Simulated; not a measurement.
# GeH2+ (doublet): PBE, r2SCAN, PBE0, B3LYP, BHLYP, wB97M-V, B2PLYP, RPA-PBE over vertical gaps between states and displaced geometries, cc-pVTZ

Aim: run GeH2+ (doublet) with these functionals over vertical gaps between states and displaced geometries, and hold them against the top wave-function level at the same points.

Computed with an electronic-structure code, Gaussian basis. Level: cc-pVTZ, all electrons in the functionals, frozen cores in the correlation of double hybrids and RPA.

Plan: PBE, r2SCAN, PBE0, B3LYP, BHLYP, wB97M-V, B2PLYP, RPA-PBE, at charge 1, doublet; charge 1, quartet; displaced geometry v1; displaced geometry v2 (not every functional at every point).

16 further runs of the same task are left out: 4 for a known fault of the program, 3 that didn't finish, 9 set aside as unsound or not needed.

## 1. What is computed

The geometry is a PBE0/def2-TZVP stationary point (not a proven minimum). No spin-orbit coupling is included. The filled d shell of Ge may be among the frozen orbitals whatever the setting's name suggests; the logs give the count.

3 atoms, charge 1, spin multiplicity 2.

Atoms are counted from 1 here; the program's logs count them from 0.

Bond lengths: Ge1–H2 1.552 Å, Ge1–H3 1.552 Å. Angles: H2–Ge1–H3 120.9°.

Geometry (Å):

```
Ge    0.0000   -0.0207    0.0000
H     0.0000    0.7445   -1.3499
H     0.0000    0.7445    1.3499
```

No dispersion term is added; wB97M-V holds VV10 nonlocal correlation. B3LYP takes the VWN-RPA correlation.

The geometry shown and the zero of energy belong to the point charge 1, doublet. The yardstick, UCCSDT(Q), and other wave-function levels (R restricted, U unrestricted, valence and pair active spaces) come from earlier runs.

## 2. PBE, charge 1, doublet

in.yaml reads:

```yaml
crystal:
  periodic: [false, false, false]
  atoms:
    - {symbol: Ge, position_ang: [0.000000, -0.020660, 0.000000]}
    - {symbol: H, position_ang: [0.000000, 0.744460, -1.349862]}
    - {symbol: H, position_ang: [0.000000, 0.744460, 1.349862]}
basis:
  gaussian: {orbitals: cc-pVTZ}
total_charge: 1
magnetization: {spin_polarized: true, initial_magnetization: 1}
hamiltonian: {xc: {name: PBE}}
output: {orbitals: {seedname: orbitals}}
```

Started as:

```
$ dft run in.yaml --threads 1 --pin off --events-out ev --progress --plain --max-ram 2393MiB
```

Output, cut to the lines that bear on the results:

```text
Functional definition: PBE
  name "PBE"
  cite "Perdew, Burke & Ernzerhof, Phys. Rev. Lett. 77, 3865 (1996) doi:10.1103/PhysRevLett.77.3865"
  parent pbe
[...]
477 factors; their error is unknown
[...]
mean field -56532.48372984 eV, -2077.5304579777 hartree, gradient 6.2e-6 eV, S^2 0.751554; 0 other end points of the search recorded, 0 dependent functions left out
reference -56532.48376497 eV, -2077.5304592688 hartree; 17, 16 occupied and 54, 55 virtual orbitals, 477 factors
Total energy: -56532.48376497 eV, -2077.5304592688 hartree
```

It took 1.2 s on 1 thread of Arm Neoverse V2, shared host.

From the report: ⟨S²⟩ of the determinant 0.752 (pure doublet: 0.75).

## 3. PBE, charge 1, quartet

in.yaml, as its differences from that of step 2:

```diff
@@ -9,3 +9,3 @@
 total_charge: 1
-magnetization: {spin_polarized: true, initial_magnetization: 1}
+magnetization: {spin_polarized: true, initial_magnetization: 3}
 hamiltonian: {xc: {name: PBE}}
```

Launched as before.

Output, cut to the lines that bear on the results:

```text
Functional definition: PBE
  name "PBE"
  cite "Perdew, Burke & Ernzerhof, Phys. Rev. Lett. 77, 3865 (1996) doi:10.1103/PhysRevLett.77.3865"
  parent pbe
[...]
477 factors; their error is unknown
[...]
mean field -56528.17115727 eV, -2077.3719738592 hartree, gradient 8.0e-5 eV, S^2 3.754981; 0 other end points of the search recorded, 0 dependent functions left out
reference -56528.17119331 eV, -2077.3719751834 hartree; 18, 15 occupied and 53, 56 virtual orbitals, 477 factors
Total energy: -56528.17119331 eV, -2077.3719751834 hartree
```

It took 1.1 s on 1 thread of Arm Neoverse V2, shared host.

From the report: ⟨S²⟩ of the determinant 3.755 (pure quartet: 3.75).

From charge 1, doublet: +416.1 kJ/mol.

## 4. PBE, displaced geometry v1

in.yaml reads:

```yaml
crystal:
  periodic: [false, false, false]
  atoms:
    - {symbol: Ge, position_ang: [-0.000625, -0.021025, 0.000876]}
    - {symbol: H, position_ang: [-0.001458, 0.727953, -1.360139]}
    - {symbol: H, position_ang: [0.046506, 0.787263, 1.296972]}
basis:
  gaussian: {orbitals: cc-pVTZ}
total_charge: 1
magnetization: {spin_polarized: true, initial_magnetization: 1}
hamiltonian: {xc: {name: PBE}}
output: {orbitals: {seedname: orbitals}}
```

Launched as before.

Output, cut to the lines that bear on the results:

```text
Functional definition: PBE
  name "PBE"
  cite "Perdew, Burke & Ernzerhof, Phys. Rev. Lett. 77, 3865 (1996) doi:10.1103/PhysRevLett.77.3865"
  parent pbe
[...]
477 factors; their error is unknown
[...]
mean field -56532.47251304 eV, -2077.5300457679 hartree, gradient 6.0e-6 eV, S^2 0.751537; 0 other end points of the search recorded, 0 dependent functions left out
reference -56532.47254818 eV, -2077.5300470594 hartree; 17, 16 occupied and 54, 55 virtual orbitals, 477 factors
Total energy: -56532.47254818 eV, -2077.5300470594 hartree
```

Run time: 1.1 s. Hardware: 1 thread of Arm Neoverse V2, shared host.

From the report: ⟨S²⟩ of the determinant 0.752 (pure doublet: 0.75).

From charge 1, doublet: +1.1 kJ/mol.

## 5. PBE, displaced geometry v2

in.yaml reads:

```yaml
crystal:
  periodic: [false, false, false]
  atoms:
    - {symbol: Ge, position_ang: [0.003418, -0.020448, -0.000203]}
    - {symbol: H, position_ang: [-0.161457, 0.753045, -1.338471]}
    - {symbol: H, position_ang: [-0.084836, 0.720622, 1.353073]}
basis:
  gaussian: {orbitals: cc-pVTZ}
total_charge: 1
magnetization: {spin_polarized: true, initial_magnetization: 1}
hamiltonian: {xc: {name: PBE}}
output: {orbitals: {seedname: orbitals}}
```

Launched as before.

Output, cut to the lines that bear on the results:

```text
Functional definition: PBE
  name "PBE"
  cite "Perdew, Burke & Ernzerhof, Phys. Rev. Lett. 77, 3865 (1996) doi:10.1103/PhysRevLett.77.3865"
  parent pbe
[...]
477 factors; their error is unknown
[...]
mean field -56532.48248495 eV, -2077.5304122292 hartree, gradient 5.9e-6 eV, S^2 0.751552; 0 other end points of the search recorded, 0 dependent functions left out
reference -56532.48252009 eV, -2077.5304135204 hartree; 17, 16 occupied and 54, 55 virtual orbitals, 477 factors
Total energy: -56532.48252009 eV, -2077.5304135204 hartree
```

Wall time 1.1 s (1 thread of Arm Neoverse V2, shared host).

From the report: ⟨S²⟩ of the determinant 0.752 (pure doublet: 0.75).

From charge 1, doublet: +0.1 kJ/mol.

## 6. r2SCAN, charge 1, doublet

in.yaml reads:

```yaml
crystal:
  periodic: [false, false, false]
  atoms:
    - {symbol: Ge, position_ang: [0.000000, -0.020660, 0.000000]}
    - {symbol: H, position_ang: [0.000000, 0.744460, -1.349862]}
    - {symbol: H, position_ang: [0.000000, 0.744460, 1.349862]}
basis:
  gaussian: {orbitals: cc-pVTZ}
total_charge: 1
magnetization: {spin_polarized: true, initial_magnetization: 1}
hamiltonian: {xc: {name: r2SCAN}}
output: {forces: true}
```

Launched as before.

Output:

```text
Functional definition: r2SCAN
  name "r2SCAN"
  cite "Furness, Kaplan, Ning, Perdew & Sun, J. Phys. Chem. Lett. 11, 8208 (2020) doi:10.1021/acs.jpclett.0c02405"
  cite "Furness, Kaplan, Ning, Perdew & Sun, J. Phys. Chem. Lett. 11, 9248 (2020) doi:10.1021/acs.jpclett.0c03077"
  parent r2scan
  parameter k0 = 0.174
  parameter k1 = 0.065
  parameter a1 = 4.9479
  exchange = r2scan_x(k0 = k0, k1 = k1, a1 = a1)
  correlation = r2scan_c
477 factors; their error is unknown
mean field evaluation 1: about -56540.2707 eV, gradient 8.7e0 eV
mean field evaluation 2: about -56540.6630 eV, gradient 4.5e0 eV
mean field evaluation 4: about -56540.8149 eV, gradient 4.5e-1 eV
mean field evaluation 8: about -56540.8143 eV, gradient 3.0e-3 eV
mean field -56540.81425163 eV, -2077.8365990069 hartree, gradient 1.6e-5 eV, S^2 0.753754; 0 other end points of the search recorded, 0 dependent functions left out
the calculation of the forces begins
reference -56540.81426456 eV, -2077.8365994823 hartree; 17, 16 occupied and 54, 55 virtual orbitals, 477 factors
Total energy: -56540.81426456 eV, -2077.8365994823 hartree
Atom 0 at     0.000000    -0.020660     0.000000 Å, force     0.000000     0.065443    -0.000000 eV/Å
Atom 1 at     0.000000     0.744460    -1.349862 Å, force     0.000000    -0.032721     0.066375 eV/Å
Atom 2 at     0.000000     0.744460     1.349862 Å, force    -0.000000    -0.032721    -0.066375 eV/Å
Dipole moment:    -0.000000     0.073871     0.000000 e Å
```

It took 3.2 s on 1 thread of Arm Neoverse V2, shared host.

From the report: ⟨S²⟩ of the determinant 0.754 (pure doublet: 0.75).

## 7. r2SCAN, charge 1, quartet

in.yaml, as its differences from that of step 6:

```diff
@@ -9,4 +9,3 @@
 total_charge: 1
-magnetization: {spin_polarized: true, initial_magnetization: 1}
+magnetization: {spin_polarized: true, initial_magnetization: 3}
 hamiltonian: {xc: {name: r2SCAN}}
-output: {forces: true}
```

The command is unchanged.

Output, cut to the lines that bear on the results:

```text
Functional definition: r2SCAN
  name "r2SCAN"
  cite "Furness, Kaplan, Ning, Perdew & Sun, J. Phys. Chem. Lett. 11, 8208 (2020) doi:10.1021/acs.jpclett.0c02405"
  cite "Furness, Kaplan, Ning, Perdew & Sun, J. Phys. Chem. Lett. 11, 9248 (2020) doi:10.1021/acs.jpclett.0c03077"
  parent r2scan
[...]
477 factors; their error is unknown
[...]
mean field -56536.62608327 eV, -2077.6826866587 hartree, gradient 9.4e-6 eV, S^2 3.760517; 0 other end points of the search recorded, 0 dependent functions left out
reference -56536.62609671 eV, -2077.6826871524 hartree; 18, 15 occupied and 53, 56 virtual orbitals, 477 factors
Total energy: -56536.62609671 eV, -2077.6826871524 hartree
```

It took 2.6 s on 1 thread of Arm Neoverse V2, shared host.

From the report: ⟨S²⟩ of the determinant 3.761 (pure quartet: 3.75).

From charge 1, doublet: +404.1 kJ/mol.

## 8. r2SCAN, displaced geometry v1

in.yaml reads:

```yaml
crystal:
  periodic: [false, false, false]
  atoms:
    - {symbol: Ge, position_ang: [-0.000625, -0.021025, 0.000876]}
    - {symbol: H, position_ang: [-0.001458, 0.727953, -1.360139]}
    - {symbol: H, position_ang: [0.046506, 0.787263, 1.296972]}
basis:
  gaussian: {orbitals: cc-pVTZ}
total_charge: 1
magnetization: {spin_polarized: true, initial_magnetization: 1}
hamiltonian: {xc: {name: r2SCAN}}
```

Launched as before.

Output, cut to the lines that bear on the results:

```text
Functional definition: r2SCAN
  name "r2SCAN"
  cite "Furness, Kaplan, Ning, Perdew & Sun, J. Phys. Chem. Lett. 11, 8208 (2020) doi:10.1021/acs.jpclett.0c02405"
  cite "Furness, Kaplan, Ning, Perdew & Sun, J. Phys. Chem. Lett. 11, 9248 (2020) doi:10.1021/acs.jpclett.0c03077"
  parent r2scan
[...]
477 factors; their error is unknown
[...]
mean field -56540.81015813 eV, -2077.8364485736 hartree, gradient 1.3e-5 eV, S^2 0.753691; 0 other end points of the search recorded, 0 dependent functions left out
reference -56540.81017105 eV, -2077.8364490486 hartree; 17, 16 occupied and 54, 55 virtual orbitals, 477 factors
Total energy: -56540.81017105 eV, -2077.8364490486 hartree
```

Run time: 2.9 s. Hardware: 1 thread of Arm Neoverse V2, shared host.

From the report: ⟨S²⟩ of the determinant 0.754 (pure doublet: 0.75).

From charge 1, doublet: +0.4 kJ/mol.

## 9. r2SCAN, displaced geometry v2

in.yaml reads:

```yaml
crystal:
  periodic: [false, false, false]
  atoms:
    - {symbol: Ge, position_ang: [0.003418, -0.020448, -0.000203]}
    - {symbol: H, position_ang: [-0.161457, 0.753045, -1.338471]}
    - {symbol: H, position_ang: [-0.084836, 0.720622, 1.353073]}
basis:
  gaussian: {orbitals: cc-pVTZ}
total_charge: 1
magnetization: {spin_polarized: true, initial_magnetization: 1}
hamiltonian: {xc: {name: r2SCAN}}
output: {forces: true}
```

Same command.

Output:

```text
Functional definition: r2SCAN
  name "r2SCAN"
  cite "Furness, Kaplan, Ning, Perdew & Sun, J. Phys. Chem. Lett. 11, 8208 (2020) doi:10.1021/acs.jpclett.0c02405"
  cite "Furness, Kaplan, Ning, Perdew & Sun, J. Phys. Chem. Lett. 11, 9248 (2020) doi:10.1021/acs.jpclett.0c03077"
  parent r2scan
  parameter k0 = 0.174
  parameter k1 = 0.065
  parameter a1 = 4.9479
  exchange = r2scan_x(k0 = k0, k1 = k1, a1 = a1)
  correlation = r2scan_c
477 factors; their error is unknown
mean field evaluation 1: about -56540.2673 eV, gradient 8.8e0 eV
mean field evaluation 2: about -56540.6603 eV, gradient 4.6e0 eV
mean field evaluation 4: about -56540.8148 eV, gradient 4.5e-1 eV
mean field evaluation 8: about -56540.8141 eV, gradient 3.1e-3 eV
mean field -56540.81412046 eV, -2077.8365941866 hartree, gradient 1.0e-5 eV, S^2 0.753745; 0 other end points of the search recorded, 0 dependent functions left out
the calculation of the forces begins
reference -56540.81413339 eV, -2077.8365946619 hartree; 17, 16 occupied and 54, 55 virtual orbitals, 477 factors
Total energy: -56540.81413339 eV, -2077.8365946619 hartree
Atom 0 at     0.003418    -0.020448    -0.000203 Å, force    -0.013065     0.058487    -0.123803 eV/Å
Atom 1 at    -0.161457     0.753045    -1.338471 Å, force     0.013450    -0.064688     0.099106 eV/Å
Atom 2 at    -0.084836     0.720622     1.353073 Å, force    -0.000385     0.006200     0.024697 eV/Å
Dipole moment:    -0.012028     0.072046     0.001191 e Å
```

It took 3.2 s on 1 thread of Arm Neoverse V2, shared host.

From the report: ⟨S²⟩ of the determinant 0.754 (pure doublet: 0.75).

From charge 1, doublet: 0.0 kJ/mol.

## 10. PBE0, charge 1, doublet

in.yaml reads:

```yaml
crystal:
  periodic: [false, false, false]
  atoms:
    - {symbol: Ge, position_ang: [0.000000, -0.020660, 0.000000]}
    - {symbol: H, position_ang: [0.000000, 0.744460, -1.349862]}
    - {symbol: H, position_ang: [0.000000, 0.744460, 1.349862]}
basis:
  gaussian: {orbitals: cc-pVTZ}
total_charge: 1
magnetization: {spin_polarized: true, initial_magnetization: 1}
hamiltonian: {xc: {name: PBE0}}
output: {forces: true, orbitals: {seedname: orbitals}}
```

Same command.

Output, cut to the lines that bear on the results:

```text
Functional definition: PBE0
  name "PBE0"
  cite "Adamo & Barone, J. Chem. Phys. 110, 6158 (1999) doi:10.1063/1.478522"
  cite "Perdew, Burke & Ernzerhof, Phys. Rev. Lett. 77, 3865 (1996) doi:10.1103/PhysRevLett.77.3865"
  parent pbe
[...]
534 factors; their error is unknown
[...]
mean field -56534.00856540 eV, -2077.5864946511 hartree, gradient 7.9e-5 eV, S^2 0.752686; 0 other end points of the search recorded, 0 dependent functions left out
[...]
reference -56534.00859171 eV, -2077.5864956179 hartree; 17, 16 occupied and 54, 55 virtual orbitals, 534 factors
Total energy: -56534.00859171 eV, -2077.5864956179 hartree
Atom 0 at     0.000000    -0.020660     0.000000 Å, force    -0.000000     0.009394     0.000000 eV/Å
Atom 1 at     0.000000     0.744460    -1.349862 Å, force     0.000000    -0.004697     0.004681 eV/Å
Atom 2 at     0.000000     0.744460     1.349862 Å, force    -0.000000    -0.004697    -0.004681 eV/Å
Dipole moment:    -0.000000     0.074603    -0.000000 e Å
```

Wall time 1.6 s (1 thread of Arm Neoverse V2, shared host).

From the report: ⟨S²⟩ of the determinant 0.753 (pure doublet: 0.75).

## 11. PBE0, charge 1, quartet

in.yaml, as its differences from that of step 10:

```diff
@@ -9,4 +9,4 @@
 total_charge: 1
-magnetization: {spin_polarized: true, initial_magnetization: 1}
+magnetization: {spin_polarized: true, initial_magnetization: 3}
 hamiltonian: {xc: {name: PBE0}}
-output: {forces: true, orbitals: {seedname: orbitals}}
+output: {orbitals: {seedname: orbitals}}
```

The command is unchanged.

Output, cut to the lines that bear on the results:

```text
Functional definition: PBE0
  name "PBE0"
  cite "Adamo & Barone, J. Chem. Phys. 110, 6158 (1999) doi:10.1063/1.478522"
  cite "Perdew, Burke & Ernzerhof, Phys. Rev. Lett. 77, 3865 (1996) doi:10.1103/PhysRevLett.77.3865"
  parent pbe
[...]
534 factors; their error is unknown
[...]
mean field -56529.66414218 eV, -2077.4268400426 hartree, gradient 2.4e-5 eV, S^2 3.758775; 0 other end points of the search recorded, 0 dependent functions left out
reference -56529.66416921 eV, -2077.4268410360 hartree; 18, 15 occupied and 53, 56 virtual orbitals, 534 factors
Total energy: -56529.66416921 eV, -2077.4268410360 hartree
```

Wall time 1.4 s (1 thread of Arm Neoverse V2, shared host).

From the report: ⟨S²⟩ of the determinant 3.759 (pure quartet: 3.75).

From charge 1, doublet: +419.2 kJ/mol.

## 12. PBE0, displaced geometry v1

in.yaml reads:

```yaml
crystal:
  periodic: [false, false, false]
  atoms:
    - {symbol: Ge, position_ang: [-0.000625, -0.021025, 0.000876]}
    - {symbol: H, position_ang: [-0.001458, 0.727953, -1.360139]}
    - {symbol: H, position_ang: [0.046506, 0.787263, 1.296972]}
basis:
  gaussian: {orbitals: cc-pVTZ}
total_charge: 1
magnetization: {spin_polarized: true, initial_magnetization: 1}
hamiltonian: {xc: {name: PBE0}}
output: {orbitals: {seedname: orbitals}}
```

Launched as before.

Output, cut to the lines that bear on the results:

```text
Functional definition: PBE0
  name "PBE0"
  cite "Adamo & Barone, J. Chem. Phys. 110, 6158 (1999) doi:10.1063/1.478522"
  cite "Perdew, Burke & Ernzerhof, Phys. Rev. Lett. 77, 3865 (1996) doi:10.1103/PhysRevLett.77.3865"
  parent pbe
[...]
534 factors; their error is unknown
[...]
mean field -56534.00264397 eV, -2077.5862770427 hartree, gradient 6.3e-6 eV, S^2 0.752640; 0 other end points of the search recorded, 0 dependent functions left out
reference -56534.00267030 eV, -2077.5862780101 hartree; 17, 16 occupied and 54, 55 virtual orbitals, 534 factors
Total energy: -56534.00267030 eV, -2077.5862780101 hartree
```

It took 1.3 s on 1 thread of Arm Neoverse V2, shared host.

From the report: ⟨S²⟩ of the determinant 0.753 (pure doublet: 0.75).

From charge 1, doublet: +0.6 kJ/mol.

## 13. PBE0, displaced geometry v2

in.yaml reads:

```yaml
crystal:
  periodic: [false, false, false]
  atoms:
    - {symbol: Ge, position_ang: [0.003418, -0.020448, -0.000203]}
    - {symbol: H, position_ang: [-0.161457, 0.753045, -1.338471]}
    - {symbol: H, position_ang: [-0.084836, 0.720622, 1.353073]}
basis:
  gaussian: {orbitals: cc-pVTZ}
total_charge: 1
magnetization: {spin_polarized: true, initial_magnetization: 1}
hamiltonian: {xc: {name: PBE0}}
output: {forces: true, orbitals: {seedname: orbitals}}
```

The command is unchanged.

Output, cut to the lines that bear on the results:

```text
Functional definition: PBE0
  name "PBE0"
  cite "Adamo & Barone, J. Chem. Phys. 110, 6158 (1999) doi:10.1063/1.478522"
  cite "Perdew, Burke & Ernzerhof, Phys. Rev. Lett. 77, 3865 (1996) doi:10.1103/PhysRevLett.77.3865"
  parent pbe
[...]
534 factors; their error is unknown
[...]
mean field -56534.00815290 eV, -2077.5864794920 hartree, gradient 4.3e-5 eV, S^2 0.752680; 0 other end points of the search recorded, 0 dependent functions left out
[...]
reference -56534.00817921 eV, -2077.5864804589 hartree; 17, 16 occupied and 54, 55 virtual orbitals, 534 factors
Total energy: -56534.00817921 eV, -2077.5864804589 hartree
Atom 0 at     0.003418    -0.020448    -0.000203 Å, force    -0.003748     0.002321    -0.127019 eV/Å
Atom 1 at    -0.161457     0.753045    -1.338471 Å, force     0.007146    -0.036604     0.038528 eV/Å
Atom 2 at    -0.084836     0.720622     1.353073 Å, force    -0.003398     0.034282     0.088491 eV/Å
Dipole moment:    -0.012146     0.072746     0.001175 e Å
```

It took 1.5 s on 1 thread of Arm Neoverse V2, shared host.

From the report: ⟨S²⟩ of the determinant 0.753 (pure doublet: 0.75).

From charge 1, doublet: 0.0 kJ/mol.

## 14. B3LYP, charge 1, doublet

in.yaml reads:

```yaml
crystal:
  periodic: [false, false, false]
  atoms:
    - {symbol: Ge, position_ang: [0.000000, -0.020660, 0.000000]}
    - {symbol: H, position_ang: [0.000000, 0.744460, -1.349862]}
    - {symbol: H, position_ang: [0.000000, 0.744460, 1.349862]}
basis:
  gaussian: {orbitals: cc-pVTZ}
total_charge: 1
magnetization: {spin_polarized: true, initial_magnetization: 1}
hamiltonian: {xc: {name: B3LYP}}
```

The command is unchanged.

Output, cut to the lines that bear on the results:

```text
Functional definition: B3LYP
  name "B3LYP"
  cite "Stephens, Devlin, Chabalowski & Frisch, J. Phys. Chem. 98, 11623 (1994) doi:10.1021/j100096a001"
  cite "Becke, Phys. Rev. A 38, 3098 (1988) doi:10.1103/PhysRevA.38.3098"
  cite "Lee, Yang & Parr, Phys. Rev. B 37, 785 (1988) doi:10.1103/PhysRevB.37.785"
  cite "Vosko, Wilk & Nusair, Can. J. Phys. 58, 1200 (1980) doi:10.1139/p80-159"
[...]
534 factors; their error is unknown
[...]
mean field -56542.59068652 eV, -2077.9018817851 hartree, gradient 1.6e-5 eV, S^2 0.752524; 0 other end points of the search recorded, 0 dependent functions left out
reference -56542.59088033 eV, -2077.9018889077 hartree; 17, 16 occupied and 54, 55 virtual orbitals, 534 factors
Total energy: -56542.59088033 eV, -2077.9018889077 hartree
```

Wall time 1.3 s (1 thread of Arm Neoverse V2, shared host).

From the report: ⟨S²⟩ of the determinant 0.753 (pure doublet: 0.75).

## 15. B3LYP, charge 1, quartet

in.yaml, as its differences from that of step 14:

```diff
@@ -9,3 +9,3 @@
 total_charge: 1
-magnetization: {spin_polarized: true, initial_magnetization: 1}
+magnetization: {spin_polarized: true, initial_magnetization: 3}
 hamiltonian: {xc: {name: B3LYP}}
```

Same command.

Output, cut to the lines that bear on the results:

```text
Functional definition: B3LYP
  name "B3LYP"
  cite "Stephens, Devlin, Chabalowski & Frisch, J. Phys. Chem. 98, 11623 (1994) doi:10.1021/j100096a001"
  cite "Becke, Phys. Rev. A 38, 3098 (1988) doi:10.1103/PhysRevA.38.3098"
  cite "Lee, Yang & Parr, Phys. Rev. B 37, 785 (1988) doi:10.1103/PhysRevB.37.785"
  cite "Vosko, Wilk & Nusair, Can. J. Phys. 58, 1200 (1980) doi:10.1139/p80-159"
[...]
534 factors; their error is unknown
[...]
mean field -56538.08805039 eV, -2077.7364129592 hartree, gradient 1.6e-5 eV, S^2 3.757035; 0 other end points of the search recorded, 0 dependent functions left out
reference -56538.08823228 eV, -2077.7364196436 hartree; 18, 15 occupied and 53, 56 virtual orbitals, 534 factors
Total energy: -56538.08823228 eV, -2077.7364196436 hartree
```

Wall time 1.4 s (1 thread of Arm Neoverse V2, shared host).

From the report: ⟨S²⟩ of the determinant 3.757 (pure quartet: 3.75).

From charge 1, doublet: +434.4 kJ/mol.

(Part 1 of 3 ends here.)
